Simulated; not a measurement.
# C₃H₁₁MoN₃O: a spread of methods and bases

Aim: run C₃H₁₁MoN₃O under a spread of inputs, and see what each costs and gives.

The runs use an electronic-structure code, Gaussian basis; the settings change from run to run.

1 further run of the same task is left out (for a known fault of the program). Runs told in other sessions of the task aren't counted.

## 1. The molecule

The geometry comes from an earlier relaxation with PBE0-D4 in a triple-zeta def2 set; it is a stationary point, not always the lowest conformer. Mo takes a core potential in def2 sets; no spin-orbit term is included.

SMILES `C[N]=[Mo]([NH2])(=[O])[N](C)C`, 19 atoms, charge 0, spin multiplicity 1.

Atoms are counted from 1 here; the program's logs count them from 0.

Bond lengths: C1–N2 1.421 Å, C1–H9 1.096 Å, C1–H10 1.096 Å, C1–H11 1.096 Å, N2–Mo3 1.737 Å, Mo3–N4 1.951 Å, Mo3–O5 1.695 Å, Mo3–N6 1.936 Å, N4–H12 1.007 Å, N4–H13 1.009 Å, N6–C7 1.440 Å, N6–C8 1.444 Å, C7–H14 1.099 Å, C7–H15 1.089 Å, C7–H16 1.099 Å, C8–H17 1.098 Å, C8–H18 1.099 Å, C8–H19 1.092 Å. Angles: N2–C1–H9 110.0°, N2–C1–H10 112.4°, N2–C1–H11 110.0°, H9–C1–H10 108.4°, H9–C1–H11 107.3°, H10–C1–H11 108.5°, C1–N2–Mo3 150.3°, N2–Mo3–N4 106.2°, N2–Mo3–O5 114.2°, N2–Mo3–N6 105.8°, N4–Mo3–O5 110.1°, N4–Mo3–N6 111.1°, O5–Mo3–N6 109.3°, Mo3–N4–H12 125.1°, Mo3–N4–H13 123.1°, H12–N4–H13 111.4°, Mo3–N6–C7 127.8°, Mo3–N6–C8 118.9° and more.

## 2. r2SCANh/STO-3G

in.yaml reads:

```yaml
crystal:
  periodic: [false, false, false]
  atoms:
    - {symbol: C, position_ang: [-1.964145, -1.713235, -1.703485]}
    - {symbol: N, position_ang: [-1.039853, -1.240565, -0.733072]}
    - {symbol: Mo, position_ang: [0.566976, -0.749711, -0.292809]}
    - {symbol: N, position_ang: [1.137529, -1.963094, 1.123873]}
    - {symbol: O, position_ang: [1.678248, -0.782576, -1.571670]}
    - {symbol: N, position_ang: [0.402264, 1.063086, 0.365242]}
    - {symbol: C, position_ang: [-0.793098, 1.740261, 0.797386]}
    - {symbol: C, position_ang: [1.596541, 1.859773, 0.523878]}
    - {symbol: H, position_ang: [-2.794353, -1.005282, -1.805952]}
    - {symbol: H, position_ang: [-1.502428, -1.850665, -2.687518]}
    - {symbol: H, position_ang: [-2.389490, -2.670460, -1.381963]}
    - {symbol: H, position_ang: [0.530361, -2.582392, 1.635051]}
    - {symbol: H, position_ang: [2.106586, -2.131098, 1.347319]}
    - {symbol: H, position_ang: [-0.751338, 1.973123, 1.870786]}
    - {symbol: H, position_ang: [-1.668326, 1.118066, 0.616750]}
    - {symbol: H, position_ang: [-0.919343, 2.690207, 0.258868]}
    - {symbol: H, position_ang: [1.503618, 2.812458, -0.015061]}
    - {symbol: H, position_ang: [1.786851, 2.087289, 1.581913]}
    - {symbol: H, position_ang: [2.471499, 1.340417, 0.126864]}
basis:
  gaussian: {orbitals: STO-3G}
hamiltonian: {xc: {name: r2SCANh}}
output: {forces: true}
```

Run with:

```bash
dft run in.yaml --threads 4 --pin off --events-out ev --progress --plain --max-ram 66560MiB --backend cpu
```

What it wrote, cut to the lines that bear on the results:

```text
Functional definition: r2SCANh
  name "r2SCANh"
  cite "Bursch, Neugebauer, Ehlert & Grimme, J. Chem. Phys. 156, 134105 (2022) doi:10.1063/5.0086040"
  cite "Furness, Kaplan, Ning, Perdew & Sun, J. Phys. Chem. Lett. 11, 8208 (2020) doi:10.1021/acs.jpclett.0c02405"
  cite "Furness, Kaplan, Ning, Perdew & Sun, J. Phys. Chem. Lett. 11, 9248 (2020) doi:10.1021/acs.jpclett.0c03077"
  parent r2scan
[...]
993 factors; integrals over basis functions are off by at most 3.1e-4 eV
[...]
mean field -116838.26542854 eV, -4293.7270586780 hartree, gradient 4.1e-5 eV, S^2 0.000000; 0 other end points of the search recorded, 0 dependent functions left out
[...]
reference -116838.26543666 eV, -4293.7270589766 hartree; 50, 50 occupied and 23, 23 virtual orbitals, 993 factors
Total energy: -116838.26543666 eV, -4293.7270589766 hartree
Atom 0 at    -1.964145    -1.713235    -1.703485 Å, force    -0.985148    -0.492900    -1.056658 eV/Å
Atom 1 at    -1.039853    -1.240565    -0.733072 Å, force     2.882629     1.106198     1.753945 eV/Å
Atom 2 at     0.566976    -0.749711    -0.292809 Å, force     0.057472    -0.573311    -0.441140 eV/Å
Atom 3 at     1.137529    -1.963094     1.123873 Å, force    -0.816849     2.261460    -2.266071 eV/Å
Atom 4 at     1.678248    -0.782576    -1.571670 Å, force    -1.460963    -0.023812     1.508873 eV/Å
Atom 5 at     0.402264     1.063086     0.365242 Å, force     0.336462    -2.759385    -1.111837 eV/Å
Atom 6 at    -0.793098     1.740261     0.797386 Å, force    -0.823997     0.790944     0.463827 eV/Å
Atom 7 at     1.596541     1.859773     0.523878 Å, force     0.837946     0.931590     0.181169 eV/Å
Atom 8 at    -2.794353    -1.005282    -1.805952 Å, force    -0.376560     0.233479    -0.160594 eV/Å
Atom 9 at    -1.502428    -1.850665    -2.687518 Å, force     0.019950    -0.123988    -0.498501 eV/Å
Atom 10 at    -2.389490    -2.670460    -1.381963 Å, force    -0.220994    -0.425314     0.005052 eV/Å
Atom 11 at     0.530361    -2.582392     1.635051 Å, force    -0.799256    -1.020515     0.879316 eV/Å
Atom 12 at     2.106586    -2.131098     1.347319 Å, force     1.417180    -0.448828     0.474251 eV/Å
Atom 13 at    -0.751338     1.973123     1.870786 Å, force    -0.081125     0.144706     0.350325 eV/Å
Atom 14 at    -1.668326     1.118066     0.616750 Å, force    -0.319910    -0.269814    -0.097071 eV/Å
Atom 15 at    -0.919343     2.690207     0.258868 Å, force    -0.140711     0.325842    -0.108588 eV/Å
Atom 16 at     1.503618     2.812458    -0.015061 Å, force     0.069943     0.391524    -0.089986 eV/Å
Atom 17 at     1.786851     2.087289     1.581913 Å, force     0.151837     0.178916     0.323400 eV/Å
Atom 18 at     2.471499     1.340417     0.126864 Å, force     0.252094    -0.226790    -0.109712 eV/Å
Dipole moment:    -0.040744    -0.018662     0.235881 e Å
```

Wall time 3 s (4 threads of AMD EPYC 7R13, shared host).

Largest force 3.551 eV/Å, dipole 1.15 D.

## 3. B3LYP/def2-mTZVP

This run has high accuracy.

in.yaml, as its differences from that of step 2:

```diff
@@ -23,4 +23,5 @@
 basis:
-  gaussian: {orbitals: STO-3G}
-hamiltonian: {xc: {name: r2SCANh}}
+  gaussian: {orbitals: def2-mTZVP}
+hamiltonian: {xc: {name: B3LYP}}
+accuracy: high
 output: {forces: true}
```

Launched as before.

What it wrote, cut to the lines that bear on the results:

```text
Functional definition: B3LYP
  name "B3LYP"
  cite "Stephens, Devlin, Chabalowski & Frisch, J. Phys. Chem. 98, 11623 (1994) doi:10.1021/j100096a001"
  cite "Becke, Phys. Rev. A 38, 3098 (1988) doi:10.1103/PhysRevA.38.3098"
  cite "Lee, Yang & Parr, Phys. Rev. B 37, 785 (1988) doi:10.1103/PhysRevB.37.785"
  cite "Vosko, Wilk & Nusair, Can. J. Phys. 58, 1200 (1980) doi:10.1139/p80-159"
[...]
4319 factors; integrals over basis functions are off by at most 4.3e-8 eV
[...]
mean field -11669.85311230 eV, -428.8591917663 hartree, gradient 7.0e-8 eV, S^2 0.000000; 0 other end points of the search recorded, 0 dependent functions left out
[...]
reference -11669.85317653 eV, -428.8591941269 hartree; 36, 36 occupied and 168, 168 virtual orbitals, 4319 factors
Total energy: -11669.85317653 eV, -428.8591941269 hartree
[...]
Atom 9 at    -1.502428    -1.850665    -2.687518 Å, force    -0.039018    -0.011219    -0.003358 eV/Å
Atom 10 at    -2.389490    -2.670460    -1.381963 Å, force    -0.004927     0.014463    -0.028606 eV/Å
Atom 11 at     0.530361    -2.582392     1.635051 Å, force    -0.086103    -0.139002     0.114147 eV/Å
Atom 12 at     2.106586    -2.131098     1.347319 Å, force     0.172862    -0.071291     0.068001 eV/Å
Atom 13 at    -0.751338     1.973123     1.870786 Å, force    -0.030014     0.010315    -0.013410 eV/Å
Atom 14 at    -1.668326     1.118066     0.616750 Å, force     0.016208     0.062376     0.025108 eV/Å
Atom 15 at    -0.919343     2.690207     0.258868 Å, force    -0.030065    -0.005849     0.024288 eV/Å
Atom 16 at     1.503618     2.812458    -0.015061 Å, force     0.031201    -0.002443     0.023087 eV/Å
Atom 17 at     1.786851     2.087289     1.581913 Å, force     0.022259     0.015605    -0.021473 eV/Å
Atom 18 at     2.471499     1.340417     0.126864 Å, force    -0.019436     0.064452     0.032029 eV/Å
Dipole moment:    -0.318769     0.057808     0.419150 e Å
```

Run time: 17 s. Hardware: 4 threads of AMD EPYC 7R13, shared host; peak memory 1.5 GiB.

Largest force 1.500 eV/Å, dipole 2.54 D.

## 4. HSE06/def2-TZVP

Options: charge +1, multiplicity 2, restricted open-shell orbitals, atoms shaken by 0.03 Å.

in.yaml reads:

```yaml
crystal:
  periodic: [false, false, false]
  atoms:
    - {symbol: C, position_ang: [-1.945947, -1.729799, -1.667771]}
    - {symbol: N, position_ang: [-1.051107, -1.252657, -0.724788]}
    - {symbol: Mo, position_ang: [0.548189, -0.749999, -0.308034]}
    - {symbol: N, position_ang: [1.094221, -1.988055, 1.194818]}
    - {symbol: O, position_ang: [1.638223, -0.714272, -1.571258]}
    - {symbol: N, position_ang: [0.411711, 1.120849, 0.355316]}
    - {symbol: C, position_ang: [-0.773220, 1.698450, 0.802077]}
    - {symbol: C, position_ang: [1.604529, 1.855056, 0.512494]}
    - {symbol: H, position_ang: [-2.784819, -1.012367, -1.835064]}
    - {symbol: H, position_ang: [-1.531927, -1.845206, -2.734271]}
    - {symbol: H, position_ang: [-2.415864, -2.666497, -1.348820]}
    - {symbol: H, position_ang: [0.550580, -2.563105, 1.643357]}
    - {symbol: H, position_ang: [2.132012, -2.112685, 1.348353]}
    - {symbol: H, position_ang: [-0.743352, 2.022916, 1.869055]}
    - {symbol: H, position_ang: [-1.668187, 1.123625, 0.613972]}
    - {symbol: H, position_ang: [-0.928033, 2.699842, 0.321436]}
    - {symbol: H, position_ang: [1.508447, 2.820176, -0.004329]}
    - {symbol: H, position_ang: [1.796020, 2.120117, 1.584665]}
    - {symbol: H, position_ang: [2.440031, 1.357797, 0.083840]}
basis:
  gaussian: {orbitals: def2-TZVP}
total_charge: 1
magnetization: {spin_polarized: false, initial_magnetization: 1}
hamiltonian: {xc: {name: HSE06}}
```

Run with:

```bash
dft run in.yaml --threads 4 --pin off --events-out ev --progress --plain --max-ram 66560MiB --backend cuda --devices 0, --max-vram 37GiB
```

What it wrote, cut to the lines that bear on the results:

```text
Functional definition: HSE06
  name "HSE06"
  cite "Heyd, Scuseria & Ernzerhof, J. Chem. Phys. 118, 8207 (2003) doi:10.1063/1.1564060"
  cite "Krukau, Vydrov, Izmaylov & Scuseria, J. Chem. Phys. 125, 224106 (2006) doi:10.1063/1.2404663"
  cite "Heyd & Scuseria, J. Chem. Phys. 120, 7274 (2004) doi:10.1063/1.1668634"
  cite "Ernzerhof & Perdew, J. Chem. Phys. 109, 3313 (1998) doi:10.1063/1.476928"
  cite "Perdew, Burke & Ernzerhof, Phys. Rev. Lett. 77, 3865 (1996) doi:10.1103/PhysRevLett.77.3865"
  parent pbe
[...]
  # The whole range is PBE's own exchange, as in plane waves. The composition of these papers is wPBEh.
[...]
2018 factors; their error is unknown
153 factors; integrals over basis functions are off by at most 3.8e-7 eV
[...]
mean field -11649.54885075 eV, -428.1130239173 hartree, gradient 8.0e-5 eV, S^2 0.750000; 1 other end points of the search recorded, 0 dependent functions left out
reference -11649.54891346 eV, -428.1130262219 hartree; 36, 35 occupied and 287, 288 virtual orbitals, 2018 factors
Total energy: -11649.54891346 eV, -428.1130262219 hartree
```

Wall time 6.5 s (1 × H100 (card shared with other runs) with 4 threads of AMD EPYC 7R13, shared host).

## 5. PBE0-DH/def2-mTZVP

This run has charge +1, multiplicity 2, relativity set to none.

in.yaml reads:

```yaml
crystal:
  periodic: [false, false, false]
  atoms:
    - {symbol: C, position_ang: [-1.964145, -1.713235, -1.703485]}
    - {symbol: N, position_ang: [-1.039853, -1.240565, -0.733072]}
    - {symbol: Mo, position_ang: [0.566976, -0.749711, -0.292809]}
    - {symbol: N, position_ang: [1.137529, -1.963094, 1.123873]}
    - {symbol: O, position_ang: [1.678248, -0.782576, -1.571670]}
    - {symbol: N, position_ang: [0.402264, 1.063086, 0.365242]}
    - {symbol: C, position_ang: [-0.793098, 1.740261, 0.797386]}
    - {symbol: C, position_ang: [1.596541, 1.859773, 0.523878]}
    - {symbol: H, position_ang: [-2.794353, -1.005282, -1.805952]}
    - {symbol: H, position_ang: [-1.502428, -1.850665, -2.687518]}
    - {symbol: H, position_ang: [-2.389490, -2.670460, -1.381963]}
    - {symbol: H, position_ang: [0.530361, -2.582392, 1.635051]}
    - {symbol: H, position_ang: [2.106586, -2.131098, 1.347319]}
    - {symbol: H, position_ang: [-0.751338, 1.973123, 1.870786]}
    - {symbol: H, position_ang: [-1.668326, 1.118066, 0.616750]}
    - {symbol: H, position_ang: [-0.919343, 2.690207, 0.258868]}
    - {symbol: H, position_ang: [1.503618, 2.812458, -0.015061]}
    - {symbol: H, position_ang: [1.786851, 2.087289, 1.581913]}
    - {symbol: H, position_ang: [2.471499, 1.340417, 0.126864]}
basis:
  gaussian: {orbitals: def2-mTZVP}
total_charge: 1
magnetization: {spin_polarized: true, initial_magnetization: 1}
hamiltonian: {xc: {name: PBE0-DH}, pseudopotentials: {relativity: none}}
output: {forces: true}
```

Run with:

```bash
dft run in.yaml --threads 4 --pin off --events-out ev --progress --plain --max-ram 66560MiB --backend cpu
```

What it wrote, cut to the lines that bear on the results:

```text
Functional definition: PBE0-DH
  name "PBE0-DH"
  cite "Brémond & Adamo, J. Chem. Phys. 135, 024106 (2011) doi:10.1063/1.3604569"
  cite "Perdew, Burke & Ernzerhof, Phys. Rev. Lett. 77, 3865 (1996) doi:10.1103/PhysRevLett.77.3865"
[...]
1981 factors; integrals over basis functions are off by at most 1.1e-3 eV
[...]
mean field -11639.67754663 eV, -427.7502601818 hartree, gradient 8.8e-6 eV, S^2 0.821016; 5 other end points of the search recorded, 0 dependent functions left out
7 core orbitals not correlated: weight in the atoms' cores, before any rotation towards them, 1.000 or more for the frozen orbitals, at most 0.000 for the correlated occupied ones
reference -11639.67758021 eV, -427.7502614158 hartree; 29, 28 occupied and 168, 169 virtual orbitals, 1981 factors
second order -54.94450448 eV of doubles, -0.00000000 eV of singles
[...]
Atom 9 at    -1.502428    -1.850665    -2.687518 Å, force    -0.009007     0.070330     0.207861 eV/Å
Atom 10 at    -2.389490    -2.670460    -1.381963 Å, force     0.116127     0.191149     0.027822 eV/Å
Atom 11 at     0.530361    -2.582392     1.635051 Å, force    -0.092097    -0.177097     0.080436 eV/Å
Atom 12 at     2.106586    -2.131098     1.347319 Å, force     0.184151    -0.156729    -0.048918 eV/Å
Atom 13 at    -0.751338     1.973123     1.870786 Å, force     0.212637    -0.026707    -0.227750 eV/Å
Atom 14 at    -1.668326     1.118066     0.616750 Å, force     0.173420     0.087408     0.023307 eV/Å
Atom 15 at    -0.919343     2.690207     0.258868 Å, force     0.204212    -0.201387     0.093374 eV/Å
Atom 16 at     1.503618     2.812458    -0.015061 Å, force    -0.134545    -0.203980     0.153675 eV/Å
Atom 17 at     1.786851     2.087289     1.581913 Å, force    -0.266891    -0.068804    -0.172047 eV/Å
Atom 18 at     2.471499     1.340417     0.126864 Å, force    -0.168636     0.062049     0.064402 eV/Å
Dipole moment:    -0.306298     0.635442     0.774318 e Å
```

Run time: 57 s. Hardware: 4 threads of AMD EPYC 7R13, shared host; peak memory 1.3 GiB.

Largest force 3.622 eV/Å, ⟨S²⟩ 0.821.

## 6. RPBE/def2-SVPD

Set apart from the defaults: coordinates scaled by 1.25, relativity set to none.

in.yaml reads:

```yaml
crystal:
  periodic: [false, false, false]
  atoms:
    - {symbol: C, position_ang: [-2.455181, -2.141544, -2.129356]}
    - {symbol: N, position_ang: [-1.299816, -1.550706, -0.916340]}
    - {symbol: Mo, position_ang: [0.708720, -0.937139, -0.366012]}
    - {symbol: N, position_ang: [1.421911, -2.453867, 1.404842]}
    - {symbol: O, position_ang: [2.097810, -0.978220, -1.964588]}
    - {symbol: N, position_ang: [0.502830, 1.328857, 0.456552]}
    - {symbol: C, position_ang: [-0.991372, 2.175326, 0.996733]}
    - {symbol: C, position_ang: [1.995677, 2.324716, 0.654848]}
    - {symbol: H, position_ang: [-3.492942, -1.256603, -2.257440]}
    - {symbol: H, position_ang: [-1.878035, -2.313331, -3.359398]}
    - {symbol: H, position_ang: [-2.986862, -3.338075, -1.727454]}
    - {symbol: H, position_ang: [0.662952, -3.227990, 2.043814]}
    - {symbol: H, position_ang: [2.633232, -2.663873, 1.684149]}
    - {symbol: H, position_ang: [-0.939173, 2.466403, 2.338483]}
    - {symbol: H, position_ang: [-2.085407, 1.397582, 0.770938]}
    - {symbol: H, position_ang: [-1.149178, 3.362759, 0.323585]}
    - {symbol: H, position_ang: [1.879523, 3.515572, -0.018827]}
    - {symbol: H, position_ang: [2.233563, 2.609111, 1.977391]}
    - {symbol: H, position_ang: [3.089373, 1.675521, 0.158579]}
basis:
  gaussian: {orbitals: def2-SVPD}
hamiltonian: {xc: {name: RPBE}, pseudopotentials: {relativity: none}}
```

Same command.

What it wrote:

```text
Functional definition: RPBE
  name "RPBE"
  cite "Hammer, Hansen & Nørskov, Phys. Rev. B 59, 7413 (1999) doi:10.1103/PhysRevB.59.7413"
  cite "Perdew, Burke & Ernzerhof, Phys. Rev. Lett. 77, 3865 (1996) doi:10.1103/PhysRevLett.77.3865"
  parameter kappa = 0.804
  parameter beta = 0.06672455060314922
  exchange = rpbe_x(kappa = kappa, mu = beta*pi^2/3)
  correlation = pbe_c(beta = beta)
2227 factors; their error is unknown
mean field evaluation 1: about -11597.7088 eV, gradient 1.4e2 eV
mean field evaluation 2: about -11076.3480 eV, gradient 3.7e2 eV
mean field evaluation 4: about -11358.9126 eV, gradient 2.8e2 eV
mean field evaluation 8: about -11643.0097 eV, gradient 2.6e1 eV
mean field evaluation 16: about -11644.6403 eV, gradient 2.8e-2 eV
mean field evaluation 32: about -11640.6306 eV, gradient 3.9e1 eV
mean field -11644.51306794 eV, -427.9279623122 hartree, gradient 1.1e-5 eV, S^2 0.000000; 4 other end points of the search recorded, 0 dependent functions left out
reference -11644.51315067 eV, -427.9279653527 hartree; 36, 36 occupied and 229, 229 virtual orbitals, 2227 factors
Total energy: -11644.51315067 eV, -427.9279653527 hartree
```

Run time: 8 s. Hardware: 4 threads of AMD EPYC 7R13, shared host.

## 7. wB97/def2-TZVPD

Set apart from the defaults: a point charge of 1.00 e beside it.

in.yaml reads:

```yaml
crystal:
  periodic: [false, false, false]
  atoms:
    - {symbol: C, position_ang: [-1.964145, -1.713235, -1.703485]}
    - {symbol: N, position_ang: [-1.039853, -1.240565, -0.733072]}
    - {symbol: Mo, position_ang: [0.566976, -0.749711, -0.292809]}
    - {symbol: N, position_ang: [1.137529, -1.963094, 1.123873]}
    - {symbol: O, position_ang: [1.678248, -0.782576, -1.571670]}
    - {symbol: N, position_ang: [0.402264, 1.063086, 0.365242]}
    - {symbol: C, position_ang: [-0.793098, 1.740261, 0.797386]}
    - {symbol: C, position_ang: [1.596541, 1.859773, 0.523878]}
    - {symbol: H, position_ang: [-2.794353, -1.005282, -1.805952]}
    - {symbol: H, position_ang: [-1.502428, -1.850665, -2.687518]}
    - {symbol: H, position_ang: [-2.389490, -2.670460, -1.381963]}
    - {symbol: H, position_ang: [0.530361, -2.582392, 1.635051]}
    - {symbol: H, position_ang: [2.106586, -2.131098, 1.347319]}
    - {symbol: H, position_ang: [-0.751338, 1.973123, 1.870786]}
    - {symbol: H, position_ang: [-1.668326, 1.118066, 0.616750]}
    - {symbol: H, position_ang: [-0.919343, 2.690207, 0.258868]}
    - {symbol: H, position_ang: [1.503618, 2.812458, -0.015061]}
    - {symbol: H, position_ang: [1.786851, 2.087289, 1.581913]}
    - {symbol: H, position_ang: [2.471499, 1.340417, 0.126864]}
basis:
  gaussian: {orbitals: def2-TZVPD, point_charges: [{charge: 1.00, position_ang: [5.874, -0.234, -0.628]}]}
hamiltonian: {xc: {name: wB97}}
```

Run with:

```bash
dft run in.yaml --threads 4 --pin off --events-out ev --progress --plain --max-ram 66560MiB --backend cuda --devices 0, --max-vram 37GiB
```

What it wrote, cut to the lines that bear on the results:

```text
Functional definition: wB97
  name "wB97"
  cite "Chai & Head-Gordon, J. Chem. Phys. 128, 084106 (2008) doi:10.1063/1.2834918"
  cite "Becke, J. Chem. Phys. 107, 8554 (1997) doi:10.1063/1.475007"
[...]
  # The coefficients of nought are those of the uniform gas.
[...]
      + integral(e_c_pw_opposite_spin*poly(b97_u_opposite, 1, cos1, cos2, cos3, cos4))
2112 factors; their error is unknown
1020 factors; integrals over basis functions are off by at most 3.1e-5 eV
[...]
mean field -11668.00907003 eV, -428.7914244631 hartree, gradient 8.9e-5 eV, S^2 0.000000; 0 other end points of the search recorded, 0 dependent functions left out
reference -11668.00905071 eV, -428.7914237531 hartree; 36, 36 occupied and 365, 365 virtual orbitals, 2112 factors
Total energy: -11668.00905071 eV, -428.7914237531 hartree
```

It took 5.5 s on 1 × H100 (card shared with other runs) with 4 threads of AMD EPYC 7R13, shared host.

(Continued in part 2 of 2.)
